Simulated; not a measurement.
# Ga2I3: one candidate structure

Where does Ga2I3 go from the start given, structure listed in a database for this formula (P2_1/c, No. 14)?

Method: DFT PBE, scalar-relativistic, plane waves, PAW.

**1. Starting point**

It takes space group P2_1/c (No. 14, monoclinic). The conventional cell has a = 7.763 Å, b = 8.594 Å, c = 13.964 Å, α = 90.00°, β = 121.94°, γ = 90.00°. Around Ga (site symmetry 1) lie 1 Ga at 2.40 Å and 3 I at 2.60 to 2.64 Å. Ga (site symmetry 1) has 6 I at 3.21 to 3.59 Å as nearest neighbours. I (site symmetry 1) has 3 Ga at 2.61 to 3.52 Å as nearest neighbours. I (site symmetry 1) is surrounded by 3 Ga at 2.64 to 3.41 Å. I (site symmetry 1) is surrounded by 3 Ga at 2.60 to 3.59 Å.

Structure file:

```
Ga I
1.0
     7.76293    0.00000    0.00000
     0.00000    8.59400    0.00000
    -7.38758    0.00000   11.84935
Ga I
8 12
Direct
  0.12321 0.40470 0.55979
  0.72835 0.11104 0.19471
  0.27165 0.61104 0.30529
  0.12321 0.09530 0.05979
  0.87679 0.90470 0.94021
  0.27165 0.88896 0.80529
  0.72835 0.38896 0.69471
  0.87679 0.59530 0.44021
  0.40285 0.97993 0.25428
  0.59715 0.47993 0.24572
  0.68388 0.70484 0.53516
  0.68388 0.79516 0.03516
  0.40285 0.52007 0.75428
  0.95192 0.33029 0.09471
  0.59715 0.02007 0.74572
  0.04808 0.83029 0.40529
  0.95192 0.16971 0.59471
  0.31612 0.29516 0.46484
  0.31612 0.20484 0.96484
  0.04808 0.66971 0.90529
```

**2. A first look at the start**

File input.yaml:

```yaml
crystal:
  lattice:
    - [7.7629274836, 0.0, 0.0]
    - [0.0, 8.5939961, 0.0]
    - [-7.3875842638, 0.0, 11.8493520478]
  atoms:
    - { symbol: Ga, position: [0.12321331, 0.40470314, 0.55979397] }
    - { symbol: Ga, position: [0.72834805, 0.11103715, 0.19470976] }
    - { symbol: Ga, position: [0.27165195, 0.61103715, 0.30529024] }
    - { symbol: Ga, position: [0.12321331, 0.09529686, 0.05979397] }
    - { symbol: Ga, position: [0.87678669, 0.90470314, 0.94020603] }
    - { symbol: Ga, position: [0.27165195, 0.88896285, 0.80529024] }
    - { symbol: Ga, position: [0.72834805, 0.38896285, 0.69470976] }
    - { symbol: Ga, position: [0.87678669, 0.59529686, 0.44020603] }
    - { symbol: I, position: [0.4028527, 0.9799273, 0.2542836] }
    - { symbol: I, position: [0.5971473, 0.4799273, 0.2457164] }
    - { symbol: I, position: [0.6838772, 0.70484019, 0.53516269] }
    - { symbol: I, position: [0.6838772, 0.79515981, 0.03516269] }
    - { symbol: I, position: [0.4028527, 0.5200727, 0.7542836] }
    - { symbol: I, position: [0.95192357, 0.33028571, 0.09470931] }
    - { symbol: I, position: [0.5971473, 0.0200727, 0.7457164] }
    - { symbol: I, position: [0.04807643, 0.83028571, 0.40529069] }
    - { symbol: I, position: [0.95192357, 0.16971429, 0.59470931] }
    - { symbol: I, position: [0.3161228, 0.29515981, 0.46483731] }
    - { symbol: I, position: [0.3161228, 0.20484019, 0.96483731] }
    - { symbol: I, position: [0.04807643, 0.66971429, 0.90529069] }
basis:
  ecutwfc: 420
kpoints:
  mp_grid: { grid: [4, 2, 2] }
hamiltonian:
  xc: pbe
scf:
  occupations: { method: gaussian, width: 0.1 }
  lower_state_search: "off"
output:
  forces: true
  stress: true
  eigenvalues: true
```

The run is started by

```bash
$ dft run input.yaml --threads 4 --pin off --max-ram 10240MiB --backend cpu --events-out ev --progress --plain --runs-dir out
```

Output:

```text
[... 34 lines left out ...]
SCF 1 converged in 8 iterations: F = -120427.905367 eV  dr2 = 3.34e-8
SCF converged after 8 iterations
Free energy (F): -120427.905367 eV
Harris-Foulkes:  -120427.905367 eV  (|F-HF|=4.65e-8)
Internal energy: -120427.905367 eV  (E = F + TS)
E sigma→0 (E₀):  -120427.905367 eV
Fermi energy:    5.051159 eV
--- Per-component energies (eV) ---
  E_band       = -5672.862027
  E_kinetic    = 3169.183595
  E_local      = -45056.776960  (includes V_loc(G=0)·N_el)
  E_nonlocal   = 2285.505300
  E_hartree    = 22077.178129
  E_xc         = -2083.142819
  E_vxc        = -1994.663131  (∫ρ·V_xc dr)
  E_paw        = -73671.666459  (= ΣΔE_a)
  E_vpaw       = -8230.471800  (= ΣTr[D̂ρ^β])
  E_aug_tail   = -0.000959  (compensation charges beyond the density's cutoff)
  E_ewald      = -27148.185194
  E_smearing   = -0.000000  (= −TS)
  E_closure    = -0.000000  (closes the sum)
  Σ components = -120427.905367   (vs F -120427.905367, Δ=0.00e0)
--- Forces (eV/Å), atoms counted from 1 ---
  atom   1  Ga     0.05164327    -0.05234270     0.05462669
  atom   2  Ga     0.00896298    -0.00477087     0.01697191
  atom   3  Ga    -0.00896298    -0.00477087    -0.01697191
  atom   4  Ga     0.05164327     0.05234270     0.05462669
  atom   5  Ga    -0.05164327    -0.05234270    -0.05462669
  atom   6  Ga    -0.00896298     0.00477087    -0.01697191
  atom   7  Ga     0.00896298     0.00477087     0.01697191
  atom   8  Ga    -0.05164327     0.05234270    -0.05462669
  atom   9  I      0.01452021    -0.06819434     0.15118543
  atom  10  I     -0.01452021    -0.06819434    -0.15118543
  atom  11  I     -0.10126289     0.03846315     0.06944313
  atom  12  I     -0.10126289    -0.03846315     0.06944313
  atom  13  I      0.01452021     0.06819434     0.15118543
  atom  14  I     -0.09285890     0.15494396     0.04123405
  atom  15  I     -0.01452021     0.06819434    -0.15118543
  atom  16  I      0.09285890     0.15494396    -0.04123405
  atom  17  I     -0.09285890    -0.15494396     0.04123405
  atom  18  I      0.10126289    -0.03846315    -0.06944313
  atom  19  I      0.10126289     0.03846315    -0.06944313
  atom  20  I      0.09285890    -0.15494396    -0.04123405
  max |Σ_I F_I| component: 5.55e-17 eV/Å
--- Stress (GPa, compression-positive) ---
        0.892424       0.000000       0.026210
        0.000000       0.751808       0.000000
        0.026211       0.000000       0.830872
  P = ⅓ Tr σ = 0.8250 GPa (8.250 kbar)
--- Band table (eV; the first three rows and the last of 12) ---
  k-point 0: bands = ["-40.3618", "-40.3618", "-40.3618", "-40.3618", "-40.3322", "-40.3322", "-40.3322", "-40.3322", "-40.3161", "-40.3161", "-40.3161", "-40.3161", "-40.2499", "-40.2499", "-40.2499", "-40.2499", "-40.2261", "-40.2261", "-40.2261", "-40.2261", "-40.2255", "-40.2255", "-40.2254", "-40.2254", "-40.2234", "-40.2234", "-40.2234", "-40.2234", "-40.1833", "-40.1833", "-40.1833", "-40.1833", "-40.1789", "-40.1789", "-40.1788", "-40.1788", "-40.1441", "-40.1441", "-40.1440", "-40.1440", "-40.1174", "-40.1174", "-40.1174", "-40.1174", "-40.0879", "-40.0879", "-40.0879", "-40.0879", "-40.0850", "-40.0850", "-40.0850", "-40.0850", "-40.0083", "-40.0083", "-40.0081", "-40.0081", "-40.0070", "-40.0070", "-40.0070", "-40.0070", "-10.5457", "-10.5457", "-10.4415", "-10.4414", "-10.4377", "-10.4376", "-10.4057", "-10.4048", "-10.4007", "-10.4000", "-10.3357", "-10.3357", "-10.3334", "-10.3333", "-10.2024", "-10.2022", "-10.1978", "-10.1974", "-10.0994", "-10.0989", "-9.8749", "-9.8739", "-9.8698", "-9.8688", "-9.8670", "-9.8661", "-9.8653", "-9.8647", "-9.8630", "-9.8625", "-9.8593", "-9.8587", "-9.8580", "-9.8580", "-9.8580", "-9.8579", "-9.8531", "-9.8531", "-9.8526", "-9.8526", "-8.3956", "-8.1733", "-8.0764", "-7.9919", "-7.7413", "-7.7240", "-7.7067", "-7.6393", "-7.6299", "-7.6030", "-7.6022", "-7.5771", "-2.4458", "-2.3313", "-1.0704", "-0.9222", "-0.7219", "-0.5746", "-0.2775", "-0.1181", "0.8647", "0.8670", "1.0567", "1.0958", "1.1223", "1.1771", "1.5426", "1.7020", "1.7396", "1.7854", "1.9591", "2.0092", "2.0736", "2.1196", "2.2544", "2.3808", "2.4260", "2.4510", "2.6781", "2.7022", "2.7434", "2.8102", "2.9090", "2.9428", "3.0028", "3.0145", "3.0801", "3.1137", "3.1517", "3.3726", "3.6053", "3.6395", "3.8140", "3.8651", "6.2692", "6.3667", "6.9020", "6.9918", "7.2102", "7.3899", "7.4762", "7.6083", "7.6254", "7.6772", "7.8182", "8.0042", "8.0124", "8.2391", "8.3087", "8.3406", "8.3718", "8.5203", "8.7751", "8.8121", "9.4394", "9.7080", "9.9539", "9.9843", "10.2227"]
  k-point 1: bands = ["-40.3618", "-40.3618", "-40.3618", "-40.3618", "-40.3322", "-40.3322", "-40.3322", "-40.3322", "-40.3161", "-40.3161", "-40.3161", "-40.3161", "-40.2499", "-40.2499", "-40.2499", "-40.2499", "-40.2261", "-40.2261", "-40.2261", "-40.2261", "-40.2255", "-40.2255", "-40.2254", "-40.2254", "-40.2234", "-40.2234", "-40.2234", "-40.2234", "-40.1833", "-40.1833", "-40.1833", "-40.1833", "-40.1789", "-40.1789", "-40.1788", "-40.1788", "-40.1441", "-40.1441", "-40.1440", "-40.1440", "-40.1174", "-40.1174", "-40.1174", "-40.1174", "-40.0879", "-40.0879", "-40.0879", "-40.0879", "-40.0850", "-40.0850", "-40.0850", "-40.0850", "-40.0083", "-40.0083", "-40.0081", "-40.0081", "-40.0070", "-40.0070", "-40.0070", "-40.0070", "-10.5457", "-10.5457", "-10.4415", "-10.4415", "-10.4377", "-10.4377", "-10.4053", "-10.4053", "-10.4004", "-10.4004", "-10.3357", "-10.3357", "-10.3334", "-10.3334", "-10.2023", "-10.2023", "-10.1976", "-10.1976", "-10.0992", "-10.0992", "-9.8744", "-9.8744", "-9.8693", "-9.8693", "-9.8667", "-9.8667", "-9.8649", "-9.8649", "-9.8628", "-9.8628", "-9.8590", "-9.8590", "-9.8580", "-9.8580", "-9.8580", "-9.8580", "-9.8531", "-9.8531", "-9.8526", "-9.8526", "-8.3145", "-8.3145", "-8.0062", "-8.0062", "-7.7187", "-7.7187", "-7.6781", "-7.6781", "-7.6242", "-7.6242", "-7.5886", "-7.5886", "-2.3948", "-2.3948", "-0.9686", "-0.9686", "-0.6670", "-0.6670", "-0.2232", "-0.2232", "0.9089", "0.9089", "0.9769", "0.9769", "1.3797", "1.3797", "1.5255", "1.5255", "1.7226", "1.7226", "1.9223", "1.9223", "2.0295", "2.0295", "2.2786", "2.2786", "2.5505", "2.5505", "2.7823", "2.7823", "2.8462", "2.8462", "2.8673", "2.8673", "2.9801", "2.9801", "3.0283", "3.0283", "3.3287", "3.3287", "3.5766", "3.5766", "3.8638", "3.8638", "6.3939", "6.3939", "6.9656", "6.9656", "7.2505", "7.2505", "7.4877", "7.4878", "7.7029", "7.7029", "7.8257", "7.8257", "8.1145", "8.1145", "8.2177", "8.2177", "8.4594", "8.4594", "8.7212", "8.7212", "9.5538", "9.5538", "9.9955", "9.9955", "10.3610"]
  k-point 2: bands = ["-40.3618", "-40.3618", "-40.3618", "-40.3618", "-40.3322", "-40.3322", "-40.3322", "-40.3322", "-40.3161", "-40.3161", "-40.3161", "-40.3161", "-40.2499", "-40.2499", "-40.2499", "-40.2499", "-40.2261", "-40.2261", "-40.2261", "-40.2261", "-40.2255", "-40.2255", "-40.2254", "-40.2254", "-40.2234", "-40.2234", "-40.2234", "-40.2234", "-40.1833", "-40.1833", "-40.1833", "-40.1833", "-40.1789", "-40.1789", "-40.1788", "-40.1788", "-40.1441", "-40.1441", "-40.1440", "-40.1440", "-40.1174", "-40.1174", "-40.1174", "-40.1174", "-40.0879", "-40.0879", "-40.0879", "-40.0879", "-40.0850", "-40.0850", "-40.0850", "-40.0850", "-40.0083", "-40.0083", "-40.0081", "-40.0081", "-40.0070", "-40.0070", "-40.0070", "-40.0070", "-10.5456", "-10.5456", "-10.4415", "-10.4415", "-10.4379", "-10.4379", "-10.4054", "-10.4054", "-10.4002", "-10.4002", "-10.3356", "-10.3356", "-10.3334", "-10.3334", "-10.2021", "-10.2021", "-10.1977", "-10.1977", "-10.0995", "-10.0995", "-9.8745", "-9.8745", "-9.8694", "-9.8694", "-9.8665", "-9.8665", "-9.8649", "-9.8649", "-9.8612", "-9.8612", "-9.8606", "-9.8606", "-9.8580", "-9.8580", "-9.8580", "-9.8580", "-9.8529", "-9.8529", "-9.8528", "-9.8528", "-8.2585", "-8.2585", "-8.0736", "-8.0736", "-7.7396", "-7.7396", "-7.6613", "-7.6613", "-7.6339", "-7.6339", "-7.5690", "-7.5690", "-2.3661", "-2.3661", "-0.9563", "-0.9563", "-0.6206", "-0.6206", "-0.3687", "-0.3687", "0.9132", "0.9132", "1.1878", "1.1878", "1.4000", "1.4000", "1.4840", "1.4840", "1.6924", "1.6924", "2.0434", "2.0434", "2.0989", "2.0989", "2.2632", "2.2632", "2.4941", "2.4941", "2.6716", "2.6716", "2.7208", "2.7208", "2.8108", "2.8108", "2.9088", "2.9088", "3.0914", "3.0914", "3.2914", "3.2914", "3.5745", "3.5745", "3.8397", "3.8397", "6.3096", "6.3096", "7.1224", "7.1224", "7.2705", "7.2705", "7.6107", "7.6107", "7.7030", "7.7030", "7.9310", "7.9310", "8.0831", "8.0831", "8.2823", "8.2823", "8.4849", "8.4849", "8.6862", "8.6862", "9.3699", "9.3699", "9.5246", "9.5246", "10.3137"]
  k-point 11: bands = ["-40.3618", "-40.3618", "-40.3618", "-40.3618", "-40.3322", "-40.3322", "-40.3322", "-40.3322", "-40.3161", "-40.3161", "-40.3161", "-40.3161", "-40.2499", "-40.2499", "-40.2499", "-40.2499", "-40.2261", "-40.2261", "-40.2261", "-40.2261", "-40.2255", "-40.2255", "-40.2254", "-40.2254", "-40.2234", "-40.2234", "-40.2234", "-40.2234", "-40.1833", "-40.1833", "-40.1833", "-40.1833", "-40.1789", "-40.1789", "-40.1788", "-40.1788", "-40.1441", "-40.1441", "-40.1440", "-40.1440", "-40.1174", "-40.1174", "-40.1174", "-40.1174", "-40.0879", "-40.0879", "-40.0879", "-40.0879", "-40.0850", "-40.0850", "-40.0850", "-40.0850", "-40.0083", "-40.0083", "-40.0081", "-40.0081", "-40.0070", "-40.0070", "-40.0070", "-40.0070", "-10.5455", "-10.5455", "-10.4417", "-10.4417", "-10.4383", "-10.4383", "-10.4053", "-10.4053", "-10.4005", "-10.4005", "-10.3357", "-10.3357", "-10.3335", "-10.3335", "-10.2022", "-10.2022", "-10.1976", "-10.1976", "-10.0993", "-10.0993", "-9.8744", "-9.8744", "-9.8691", "-9.8691", "-9.8665", "-9.8665", "-9.8650", "-9.8650", "-9.8613", "-9.8613", "-9.8602", "-9.8602", "-9.8580", "-9.8580", "-9.8579", "-9.8579", "-9.8530", "-9.8530", "-9.8529", "-9.8529", "-8.1461", "-8.1461", "-8.1088", "-8.1088", "-7.7645", "-7.7645", "-7.6971", "-7.6971", "-7.6661", "-7.6661", "-7.5787", "-7.5787", "-2.3247", "-2.3247", "-0.8836", "-0.8836", "-0.6833", "-0.6833", "-0.4063", "-0.4063", "1.0687", "1.0687", "1.2262", "1.2262", "1.3217", "1.3217", "1.6792", "1.6792", "1.8064", "1.8064", "2.0668", "2.0668", "2.1040", "2.1040", "2.1455", "2.1455", "2.2617", "2.2617", "2.5577", "2.5577", "2.8188", "2.8188", "2.8357", "2.8357", "2.9298", "2.9298", "3.0330", "3.0330", "3.2912", "3.2912", "3.4793", "3.4793", "3.8709", "3.8709", "6.3736", "6.3736", "7.0413", "7.0413", "7.3810", "7.3810", "7.3928", "7.3928", "7.4872", "7.4872", "7.8216", "7.8216", "7.9433", "7.9433", "8.3586", "8.3586", "8.3653", "8.3653", "8.7736", "8.7736", "9.2437", "9.2437", "9.4410", "9.4410", "10.1005"]
```

Wall time 15 s (4 threads of Intel Xeon 6975P-C (Granite Rapids), shared host); peak memory 3.5 GiB.

From the probe: pressure 0.8 GPa, largest force 0.19 eV/Å, gap on this mesh 2.33 eV. The gap decides the next run's mesh: 4×4×4 points and a smearing of 0.02 eV.

[end of part 1 of 4]
